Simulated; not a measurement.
# TiRh: elastic constants, part 2 of 2

This session takes TiRh and sets out to find the equilibrium cell, relax to small forces and stress and compute the elastic constants.

DFT PBE, scalar-relativistic, plane waves, PAW.

## Step 5: Strained cells: the elastic tensor

Contents of input.yaml:

```yaml
crystal:
  lattice:
    - [2.9744789264, 0.0, 0.0]
    - [0.0, 2.9744789264, 0.0]
    - [0.0, 0.0, 3.395973626]
  atoms:
    - { symbol: Ti, position: [0.5, 0.5, 0.5] }
    - { symbol: Rh, position: [0.0, 0.0, 0.0] }
basis:
  ecutwfc: 420
kpoints:
  mp_grid: { grid: [14, 14, 12] }
hamiltonian:
  xc: pbe
scf:
  occupations: { method: fermi_dirac, width: 0.15 }
output:
  forces: true
  stress: true
  eigenvalues: true
elastic:
  mode: relaxed_ion
  amplitude: 0.005
```

The run is started by

```console
$ dft run input.yaml --threads 1 --pin off --max-ram 2560MiB --backend cpu --events-out ev --progress --plain --runs-dir out
```

Standard output:

```text
Warning: RAYON_NUM_THREADS=1 ignored (pool sized by the plan → 1); use --threads N
band count auto-derived: 21 (N_el = 29.0; filled up to band 15; 19 by the electrons, moments and atoms)
Engine: dft, aarch64-unknown-linux-gnu
Pseudopotentials: kind: paw
Pseudopotential: Ti, paw, valence charge 12, recommended cutoff 420 eV (normal), Ti.paw
Pseudopotential: Rh, paw, valence charge 17, recommended cutoff 420 eV (normal), Rh.paw
Functional definition: PBE
  parameter kappa = 0.804
  parameter beta = 0.06672455060314922
  exchange = pbe_x(kappa = kappa, mu = beta*pi^2/3)
  correlation = pbe_c(beta = beta)
Crystal: 2 atoms, lattice volume = 30.046 Å³
Basis set: ecut = 420 eV, 575 PW (Γ), exchange–correlation on 48×48×48 points (8 copies of the dense FFT grid, shifted against one another)
Bands: 21, of which v1, the nominal top of the filled ones, is band 15 counted from 1 (14 counted from 0)
Symmetry: 16 space group operations
Space group: P4/mmm (ITA 123), of the structure as read, at distance tolerance 3.1e-5 Å
k-points: 252 of 2352
Non-local potential: Ti, projectors of the file, l = 0: 3, l = 1: 2, l = 2: 3, l = 3: 1
Non-local potential: Rh, projectors of the file, l = 0: 3, l = 1: 2, l = 2: 2, l = 3: 1
PAW form: soft (Blöchl's): semilocal exchange-correlation on the pseudo side does not see the compensation charge
PAW one-centre angular grid: Ti, 590 points (default); XC on 64 Gauss nodes
PAW one-centre angular grid: Rh, 590 points (default); XC on 64 Gauss nodes
Initial density: superposition of atomic densities (neutral atoms: chi_scale 0, normalization atom), corrected by the library's trained network
Initial wavefunctions: pseudopotential atomic-orbital guess
Functional: x = pbe(κ = 0.804, μ = 0.2195149727645171), c = pbe(β = 0.06672455060314922)
SCF iter   1: F=—  HF=-8904.124938 eV  |F-HF|=—  |Δ(HF+E_count)|=         —  Δρ=5.39e-3  dr2=2.62e-3  ethr=1.77e-3  ⟨swp⟩=4.4  Hψ=19954  notcnv=0
preconditioner: auto → none  [metal: Δε(μ)=0.005 eV  Ē_g=6.403 eV  σ=0.150 eV  W_gap=0.01  n_scr=6 (ndim 8)  ℏωp=24.4 eV  f_vac=0.000  D(μ)=2.29/eV (n_scr^D=28)  sad-step TF]
SCF iter   2: F=—  HF=-8904.125029 eV  |F-HF|=—  |Δ(HF+E_count)|=   9.13e-5  Δρ=2.34e-3  dr2=6.61e-4  ethr=9.02e-6  ⟨swp⟩=2.2  Hψ=9227  notcnv=0
SCF iter   3: F=—  HF=-8904.124916 eV  |F-HF|=—  |Δ(HF+E_count)|=   1.13e-4  Δρ=3.05e-4  dr2=1.25e-5  ethr=2.28e-6  ⟨swp⟩=2.3  Hψ=9036  notcnv=0
SCF iter   4: F=—  HF=-8904.124908 eV  |F-HF|=—  |Δ(HF+E_count)|=   8.09e-6  Δρ=8.97e-5  dr2=2.42e-6  ethr=4.30e-8  ⟨swp⟩=2.1  Hψ=7476  notcnv=0
SCF iter   5: F=—  HF=-8904.124906 eV  |F-HF|=—  |Δ(HF+E_count)|=   1.38e-6  Δρ=1.07e-5  dr2=1.33e-8  ethr=8.33e-9  ⟨swp⟩=2.2  Hψ=7343  notcnv=0
SCF iter   6: F=—  HF=-8904.124906 eV  |F-HF|=—  |Δ(HF+E_count)|=  3.86e-10  Δρ=2.34e-6  dr2=4.86e-10  ethr=4.58e-11  ⟨swp⟩=2.1  Hψ=9261  notcnv=0
SCF iter   7: F=—  HF=-8904.124906 eV  |F-HF|=—  |Δ(HF+E_count)|=  2.55e-10  Δρ=5.27e-7  dr2=8.82e-11  ethr=1.68e-12  ⟨swp⟩=2.1  Hψ=7314  notcnv=0
SCF iter   8: F=—  HF=-8904.124906 eV  |F-HF|=—  |Δ(HF+E_count)|=  9.09e-12  Δρ=1.21e-7  dr2=3.94e-12  ethr=3.04e-13 (applied; sched 1.00e-12)  ⟨swp⟩=2.2  Hψ=7201  notcnv=0
SCF iter   9: F=-8904.124906 eV  HF=-8904.124906 eV  |F-HF|=0.00e0  |Δ(HF+E_count)|=  1.82e-12  Δρ=1.35e-8  dr2=1.34e-14  ethr=1.00e-12  ⟨swp⟩=3.0  Hψ=18771  notcnv=0
SCF 1 converged in 9 iterations: F = -8904.124906 eV  dr2 = 1.34e-14
Crystal: 2 atoms, lattice volume = 29.746 Å³
Symmetry: 8 space group operations
k-points: 448 of 2352
Initial density: handed on by an earlier stage of this run
Initial wavefunctions: those handed on with the density
iter 1 solved again at ethr=3.49e-5 eV; its pass at ethr=3.10e-3 eV (dr2=1.01e-2 eV) is discarded
[... 1 line left out ...]
preconditioner: auto → none  [metal: Δε(μ)=0.002 eV  Ē_g=6.465 eV  σ=0.150 eV  W_gap=0.00  n_scr=6 (ndim 8)  ℏωp=24.5 eV  f_vac=0.000  D(μ)=2.25/eV (n_scr^D=26)]
[... 8 lines left out ...]
SCF 2 converged in 9 iterations: F = -8904.122379 eV  dr2 = 4.90e-14
Crystal: 2 atoms, lattice volume = 30.346 Å³
Basis set: ecut = 420 eV, 581 PW (Γ), exchange–correlation on 48×48×48 points (8 copies of the dense FFT grid, shifted against one another)
[... 2 lines left out ...]
preconditioner: auto → none  [metal: Δε(μ)=0.005 eV  Ē_g=6.339 eV  σ=0.150 eV  W_gap=0.01  n_scr=6 (ndim 8)  ℏωp=24.3 eV  f_vac=0.000  D(μ)=2.31/eV (n_scr^D=28)]
[... 6 lines left out ...]
SCF 3 converged in 7 iterations: F = -8904.122564 eV  dr2 = 4.24e-14
Crystal: 2 atoms, lattice volume = 30.196 Å³
[... 1 line left out ...]
preconditioner: auto → none  [metal: Δε(μ)=0.009 eV  Ē_g=6.376 eV  σ=0.150 eV  W_gap=0.02  n_scr=6 (ndim 8)  ℏωp=24.4 eV  f_vac=0.000  D(μ)=2.29/eV (n_scr^D=28)]
[... 4 lines left out ...]
SCF 4 converged in 5 iterations: F = -8904.124312 eV  dr2 = 1.74e-14
Crystal: 2 atoms, lattice volume = 29.896 Å³
[... 1 line left out ...]
preconditioner: auto → none  [metal: Δε(μ)=0.003 eV  Ē_g=6.448 eV  σ=0.150 eV  W_gap=0.00  n_scr=6 (ndim 8)  ℏωp=24.5 eV  f_vac=0.000  D(μ)=2.26/eV (n_scr^D=26)]
[... 4 lines left out ...]
SCF 5 converged in 5 iterations: F = -8904.124284 eV  dr2 = 1.50e-14
[... 2 lines left out ...]
preconditioner: auto → none  [metal: Δε(μ)=0.010 eV  Ē_g=6.473 eV  σ=0.150 eV  W_gap=0.02  n_scr=6 (ndim 8)  ℏωp=24.5 eV  f_vac=0.000  D(μ)=2.28/eV (n_scr^D=26)]
[... 8 lines left out ...]
SCF 6 converged in 9 iterations: F = -8904.122581 eV  dr2 = 1.79e-14
[... 2 lines left out ...]
preconditioner: auto → none  [metal: Δε(μ)=0.002 eV  Ē_g=6.335 eV  σ=0.150 eV  W_gap=0.00  n_scr=6 (ndim 8)  ℏωp=24.3 eV  f_vac=0.000  D(μ)=2.28/eV (n_scr^D=28)]
[... 6 lines left out ...]
SCF 7 converged in 7 iterations: F = -8904.122599 eV  dr2 = 3.89e-14
[... 1 line left out ...]
preconditioner: auto → none  [metal: Δε(μ)=0.009 eV  Ē_g=6.374 eV  σ=0.150 eV  W_gap=0.02  n_scr=6 (ndim 8)  ℏωp=24.4 eV  f_vac=0.000  D(μ)=2.28/eV (n_scr^D=28)]
[... 4 lines left out ...]
SCF 8 converged in 5 iterations: F = -8904.124324 eV  dr2 = 6.30e-14
[... 1 line left out ...]
preconditioner: auto → none  [metal: Δε(μ)=0.006 eV  Ē_g=6.450 eV  σ=0.150 eV  W_gap=0.01  n_scr=6 (ndim 8)  ℏωp=24.5 eV  f_vac=0.000  D(μ)=2.27/eV (n_scr^D=26)]
[... 4 lines left out ...]
SCF 9 converged in 5 iterations: F = -8904.124334 eV  dr2 = 7.16e-15
Crystal: 2 atoms, lattice volume = 30.045 Å³
Symmetry: 4 space group operations
k-points: 688 of 2352
[... 2 lines left out ...]
preconditioner: auto → none  [metal: Δε(μ)=0.002 eV  Ē_g=6.412 eV  σ=0.150 eV  W_gap=0.00  n_scr=6 (ndim 8)  ℏωp=24.4 eV  f_vac=0.000  D(μ)=2.27/eV (n_scr^D=26)]
[... 7 lines left out ...]
SCF 10 converged in 8 iterations: F = -8904.124357 eV  dr2 = 3.48e-15
[... 2 lines left out ...]
preconditioner: auto → none  [metal: Δε(μ)=0.000 eV  Ē_g=6.412 eV  σ=0.150 eV  W_gap=0.00  n_scr=6 (ndim 8)  ℏωp=24.4 eV  f_vac=0.000  D(μ)=2.27/eV (n_scr^D=26)]
[... 6 lines left out ...]
SCF 11 converged in 7 iterations: F = -8904.124357 eV  dr2 = 6.51e-15
[... 1 line left out ...]
preconditioner: auto → none  [metal: Δε(μ)=0.001 eV  Ē_g=6.412 eV  σ=0.150 eV  W_gap=0.00  n_scr=6 (ndim 8)  ℏωp=24.4 eV  f_vac=0.000  D(μ)=2.27/eV (n_scr^D=28)]
[... 4 lines left out ...]
SCF 12 converged in 5 iterations: F = -8904.124768 eV  dr2 = 1.18e-14
[... 5 lines left out ...]
SCF 13 converged in 5 iterations: F = -8904.124768 eV  dr2 = 1.18e-14
k-points: 399 of 2352
[... 2 lines left out ...]
preconditioner: auto → none  [metal: Δε(μ)=0.002 eV  Ē_g=6.412 eV  σ=0.150 eV  W_gap=0.00  n_scr=6 (ndim 8)  ℏωp=24.4 eV  f_vac=0.000  D(μ)=2.28/eV (n_scr^D=28)]
[... 6 lines left out ...]
SCF 14 converged in 7 iterations: F = -8904.124451 eV  dr2 = 3.67e-14
[... 6 lines left out ...]
SCF iter   6: F=—  HF=-8904.124451 eV  |F-HF|=—  |Δ(HF+E_count)|=  1.09e-11  Δρ=3.25e-8  dr2=1.20e-13  ethr=1.63e-14 (applied; sched 1.00e-12)  ⟨swp⟩=1.1  Hψ=8445  notcnv=0
SCF iter   7: F=-8904.124451 eV  HF=-8904.124451 eV  |F-HF|=0.00e0  |Δ(HF+E_count)|=  1.82e-12  Δρ=8.51e-9  dr2=2.09e-15  ethr=1.00e-12  ⟨swp⟩=3.9  Hψ=23369  notcnv=0
SCF 15 converged in 7 iterations: F = -8904.124451 eV  dr2 = 2.09e-15
SCF iter   1: F=—  HF=-8904.124791 eV  |F-HF|=—  |Δ(HF+E_count)|=         —  Δρ=2.50e-5  dr2=3.88e-9  ethr=1.00e-12  ⟨swp⟩=8.5  Hψ=54555  notcnv=0
SCF iter   2: F=—  HF=-8904.124791 eV  |F-HF|=—  |Δ(HF+E_count)|=   3.44e-7  Δρ=1.25e-5  dr2=9.70e-10  ethr=1.00e-12  ⟨swp⟩=2.0  Hψ=12824  notcnv=0
SCF iter   3: F=—  HF=-8904.124791 eV  |F-HF|=—  |Δ(HF+E_count)|=   1.15e-7  Δρ=6.90e-8  dr2=1.23e-12  ethr=1.00e-12  ⟨swp⟩=2.1  Hψ=9548  notcnv=0
SCF iter   4: F=-8904.124791 eV  HF=-8904.124791 eV  |F-HF|=1.82e-12  |Δ(HF+E_count)|=    0.00e0  Δρ=1.38e-8  dr2=2.49e-14  ethr=1.00e-12  ⟨swp⟩=4.0  Hψ=28120  notcnv=0
SCF 16 converged in 4 iterations: F = -8904.124791 eV  dr2 = 2.49e-14
SCF iter   1: F=—  HF=-8904.124791 eV  |F-HF|=—  |Δ(HF+E_count)|=         —  Δρ=2.50e-5  dr2=3.88e-9  ethr=1.00e-12  ⟨swp⟩=8.7  Hψ=56218  notcnv=0
SCF iter   2: F=—  HF=-8904.124791 eV  |F-HF|=—  |Δ(HF+E_count)|=   3.44e-7  Δρ=1.25e-5  dr2=9.70e-10  ethr=1.00e-12  ⟨swp⟩=2.1  Hψ=12941  notcnv=0
SCF iter   3: F=—  HF=-8904.124791 eV  |F-HF|=—  |Δ(HF+E_count)|=   1.15e-7  Δρ=7.07e-8  dr2=1.29e-12  ethr=1.00e-12  ⟨swp⟩=2.1  Hψ=9631  notcnv=0
SCF iter   4: F=-8904.124791 eV  HF=-8904.124791 eV  |F-HF|=0.00e0  |Δ(HF+E_count)|=  1.82e-12  Δρ=1.41e-8  dr2=2.56e-14  ethr=1.00e-12  ⟨swp⟩=4.0  Hψ=28115  notcnv=0
SCF 17 converged in 4 iterations: F = -8904.124791 eV  dr2 = 2.56e-14
SCF converged after 9 iterations
Free energy (F): -8904.124906 eV
Harris-Foulkes:  -8904.124906 eV  (|F-HF|=0.00e0)
Internal energy: -8903.957348 eV  (E = F + TS)
E sigma→0 (E₀):  -8904.041127 eV
Entropy (-TS):   -0.167559 eV (-83.779 meV/atom)
Fermi energy:    18.301694 eV
--- Per-component energies (eV) ---
  E_band       = -262.261081
  E_kinetic    = 846.277881
  E_local      = -2484.747285  (includes V_loc(G=0)·N_el)
  E_nonlocal   = 361.479485
  E_hartree    = 928.900176
  E_xc         = -320.283998
  E_vxc        = -401.723960  (∫ρ·V_xc dr)
  E_paw        = -4634.043416  (= ΣΔE_a)
  E_vpaw       = -441.348540  (= ΣTr[D̂ρ^β])
  E_aug_tail   = 0.000987  (compensation charges beyond the density's cutoff)
  E_ewald      = -3601.541177
  E_smearing   = -0.167559  (= −TS)
  E_closure    = -0.000000  (closes the sum)
  Σ components = -8904.124906   (vs F -8904.124906, Δ=0.00e0)
--- Forces (eV/Å), atoms counted from 1 ---
  atom   1  Ti     0.00000000    -0.00000000     0.00000000
  atom   2  Rh    -0.00000000     0.00000000     0.00000000
  max |Σ_I F_I| component: 3.27e-29 eV/Å
--- Stress (GPa, compression-positive) ---
        0.004232       0.000000       0.000000
        0.000000       0.004232       0.000000
        0.000000       0.000000      -0.006308
  P = ⅓ Tr σ = 0.0007 GPa (0.007 kbar)
--- Band table (eV; the first three rows and the last of 252) ---
  k-point 0: bands = ["-60.4676", "-39.0601", "-28.3526", "-28.3033", "-28.3033", "-15.2682", "-15.1518", "-15.1518", "10.9740", "13.2064", "13.3650", "15.9442", "15.9442", "16.7047", "18.6106", "19.6082", "20.8865", "20.9895", "20.9895", "24.5288", "28.4135"]
  k-point 1: bands = ["-60.4675", "-39.0600", "-28.3540", "-28.3031", "-28.3031", "-15.2750", "-15.1521", "-15.1521", "11.0871", "13.2717", "13.4096", "15.9545", "15.9545", "16.7263", "18.5226", "19.5825", "20.8431", "20.8431", "20.8509", "24.0984", "28.6937"]
  k-point 2: bands = ["-60.4672", "-39.0596", "-28.3579", "-28.3024", "-28.3024", "-15.2935", "-15.1527", "-15.1527", "11.4162", "13.4567", "13.5385", "15.9854", "15.9854", "16.7872", "18.2772", "19.4866", "20.4734", "20.4734", "20.7519", "23.0783", "29.4634"]
  k-point 251: bands = ["-60.4459", "-38.9925", "-28.4248", "-28.4248", "-28.3533", "-15.4136", "-15.4136", "-15.3034", "14.0992", "14.5582", "14.5582", "16.3145", "16.8600", "16.8600", "17.3137", "18.0316", "20.5652", "21.2321", "26.8953", "27.3676", "27.3676"]
--- Elastic constants: 4 strain directions × 4 members + reference (group order 16) ---
  dense FFT box of the reference and of every strained cell: 24×24×24
  strains applied: 11, 33, 23, 12; error gains: componentwise 1.00 (the most a stress slope's error grows in a printed constant), spectral 1.41 (1 for all six strains in a standard setting)
  C = ∂σ_k/∂η_j (tension-positive GPa; Voigt order 11 22 33 23 13 12):
       259.394    129.039    165.836      0.000      0.000     -0.000
       129.039    259.394    165.836      0.000      0.000     -0.000
       165.864    165.864    247.008      0.000      0.000     -0.000
         0.000      0.000      0.000     58.514      0.000      0.000
         0.000      0.000      0.000      0.000     58.514      0.000
        -0.000     -0.000      0.000      0.000      0.000     48.616
  reference stress σ⁰ (GPa):     -0.004     -0.004      0.006     -0.000     -0.000     -0.000
  C* (energy form; C + prestress term) asymmetry max|C*_kj − C*_jk| = 3.787e-2 GPa — a small one proves nothing (zero by symmetry where the batch's group is 432, −43m or m−3m); a large one is finite-difference/SCF noise where every solve meets its electron count
  moduli (Voigt/Reuss/Hill, GPa): K = 187.47/186.87/187.17   G = 53.47/51.24/52.36   E = 143.67   ν = 0.372
  mechanically stable: yes (min eigenvalue of sym C = 48.62 GPa)
  strain η (Voigt 11):  stress-route row diagonal C_11 = 259.39 GPa, energy-path curvature d²(F+E_count+ΔE)/dδ²/Ω₀ = 259.38 GPa
    cells at ±δ against ±2δ: C11 259.46 and 259.67 GPa, apart by 0.08 % of the column's largest entry
         δ    σ_11 (GPa)             F (eV)   n_scf  n_hpsi   n_pw
    -1.000e-2      -2.7387       -8904.1223786       9  171003    600   relax 0 steps, max|allowed force component| 6.51e-30 eV/Å
    -5.000e-3      -1.3362       -8904.1242839       5  157983    604   relax 0 steps, max|allowed force component| 0.00e0 eV/Å
     5.000e-3       1.2585       -8904.1243120       5  145972    608   relax 0 steps, max|allowed force component| 3.39e-29 eV/Å
     1.000e-2       2.4547       -8904.1225642       7  142773    612   relax 0 steps, max|allowed force component| 5.92e-30 eV/Å
  strain η (Voigt 33):  stress-route row diagonal C_33 = 247.01 GPa, energy-path curvature d²(F+E_count+ΔE)/dδ²/Ω₀ = 247.06 GPa
    cells at ±δ against ±2δ: C13 165.90 and 166.08 GPa, apart by 0.07 % of the column's largest entry
         δ    σ_33 (GPa)             F (eV)   n_scf  n_hpsi   n_pw
    -1.000e-2      -2.4984       -8904.1225812       9   99997    608   relax 0 steps, max|allowed force component| 5.36e-29 eV/Å
    -5.000e-3      -1.2374       -8904.1243341       5   79483    608   relax 0 steps, max|allowed force component| 5.52e-30 eV/Å
     5.000e-3       1.2322       -8904.1243245       5   85388    610   relax 0 steps, max|allowed force component| 1.08e-28 eV/Å
     1.000e-2       2.4386       -8904.1225989       7   78260    612   relax 0 steps, max|allowed force component| 1.34e-29 eV/Å
  strain η (Voigt 23):  stress-route row diagonal C_44 = 58.51 GPa, energy-path curvature d²(F+E_count+ΔE)/dδ²/Ω₀ = 58.51 GPa
    cells at ±δ against ±2δ: C44 58.52 and 58.54 GPa, apart by 0.04 % of the column's largest entry
         δ    σ_23 (GPa)             F (eV)   n_scf  n_hpsi   n_pw
    -1.000e-2      -0.5854       -8904.1243573       8  249525    604   relax 0 steps, max|allowed force component| 0.00e0 eV/Å
    -5.000e-3      -0.2926       -8904.1247684       5  254449    604   relax 0 steps, max|allowed force component| 6.00e-29 eV/Å
     5.000e-3       0.2926       -8904.1247684       5  252521    604   relax 0 steps, max|allowed force component| 6.78e-29 eV/Å
     1.000e-2       0.5854       -8904.1243573       7  214568    604   relax 0 steps, max|allowed force component| 0.00e0 eV/Å
  strain η (Voigt 12):  stress-route row diagonal C_66 = 48.62 GPa, energy-path curvature d²(F+E_count+ΔE)/dδ²/Ω₀ = 48.58 GPa
    cells at ±δ against ±2δ: C66 48.61 and 48.61 GPa, apart by 0.01 % of the column's largest entry
         δ    σ_12 (GPa)             F (eV)   n_scf  n_hpsi   n_pw
    -1.000e-2      -0.4861       -8904.1244507       7  136400    606   relax 0 steps, max|allowed force component| 8.20e-29 eV/Å
    -5.000e-3      -0.2431       -8904.1247911       4  113003    606   relax 0 steps, max|allowed force component| 5.36e-29 eV/Å
     5.000e-3       0.2431       -8904.1247911       4  111115    606   relax 0 steps, max|allowed force component| 2.52e-29 eV/Å
     1.000e-2       0.4861       -8904.1244507       7  115538    606   relax 0 steps, max|allowed force component| 1.31e-28 eV/Å
```

Wall time 6.3 min (1 thread of Arm Neoverse N1, shared host); peak memory 0.67 GiB.

What follows for a polycrystal (Hill averages; density 8.333 g/cm³):

| quantity | value |
| --- | --- |
| bulk modulus B | 187.2 GPa |
| shear modulus G | 52.4 GPa |
| B/G | 3.58 |
| universal anisotropy index | 0.22 |
| sound speeds v_l, v_t | 5553, 2507 m/s |
| Debye temperature Θ | 341 K |

Young's modulus by Cartesian direction:

| direction | E (GPa) |
| --- | --- |
| (1, 0, 0) | 146 |
| (0, 1, 0) | 146 |
| (0, 0, 1) | 105 |
| (1, 1, 0) | 123 |
| (1, 0, 1) | 158 |
| (0, 1, 1) | 158 |
| (1, 1, 1) | 150 |

## Step 6: Results

The summary covers parts 1 to 2. Changes of volume or cell count from the first structure of part 1.

| quantity | value |
| --- | --- |
| relaxed cell | a = 2.974 Å, b = 2.974 Å, c = 3.396 Å, α = 90.00°, β = 90.00°, γ = 90.00° |
| space group (0.01 Å) | P4/mmm (No. 123) |
| volume | 15.02 Å³/atom |
| formation energy (elements from runs with the same settings, not shown) | -0.74 eV/atom |
| C11, C12, C44 (relaxed-ion) | 259, 129, 59 GPa |
| C33, C13, C66 (relaxed-ion) | 247, 166, 49 GPa |
| B, G, E (Hill) (relaxed-ion) | 187, 52, 144 GPa |
| Poisson ratio (relaxed-ion) | 0.37 |
| Debye temperature | 341 K |

**Reading.** The volume hardly moved (+0.5 %). The shape changed too: the edges of the input's cell moved by -0.5, -0.5, +1.4 %. The tensor is positive definite (least eigenvalue 49 GPa), so the crystal resists every homogeneous strain. B/G = 3.58 lies over 1.75, which by Pugh's rule of thumb suggests ductile behaviour; Young's modulus ranges from about 105 to 164 GPa with direction. In a metal such response values depend on mesh and smearing, which were not converged here.
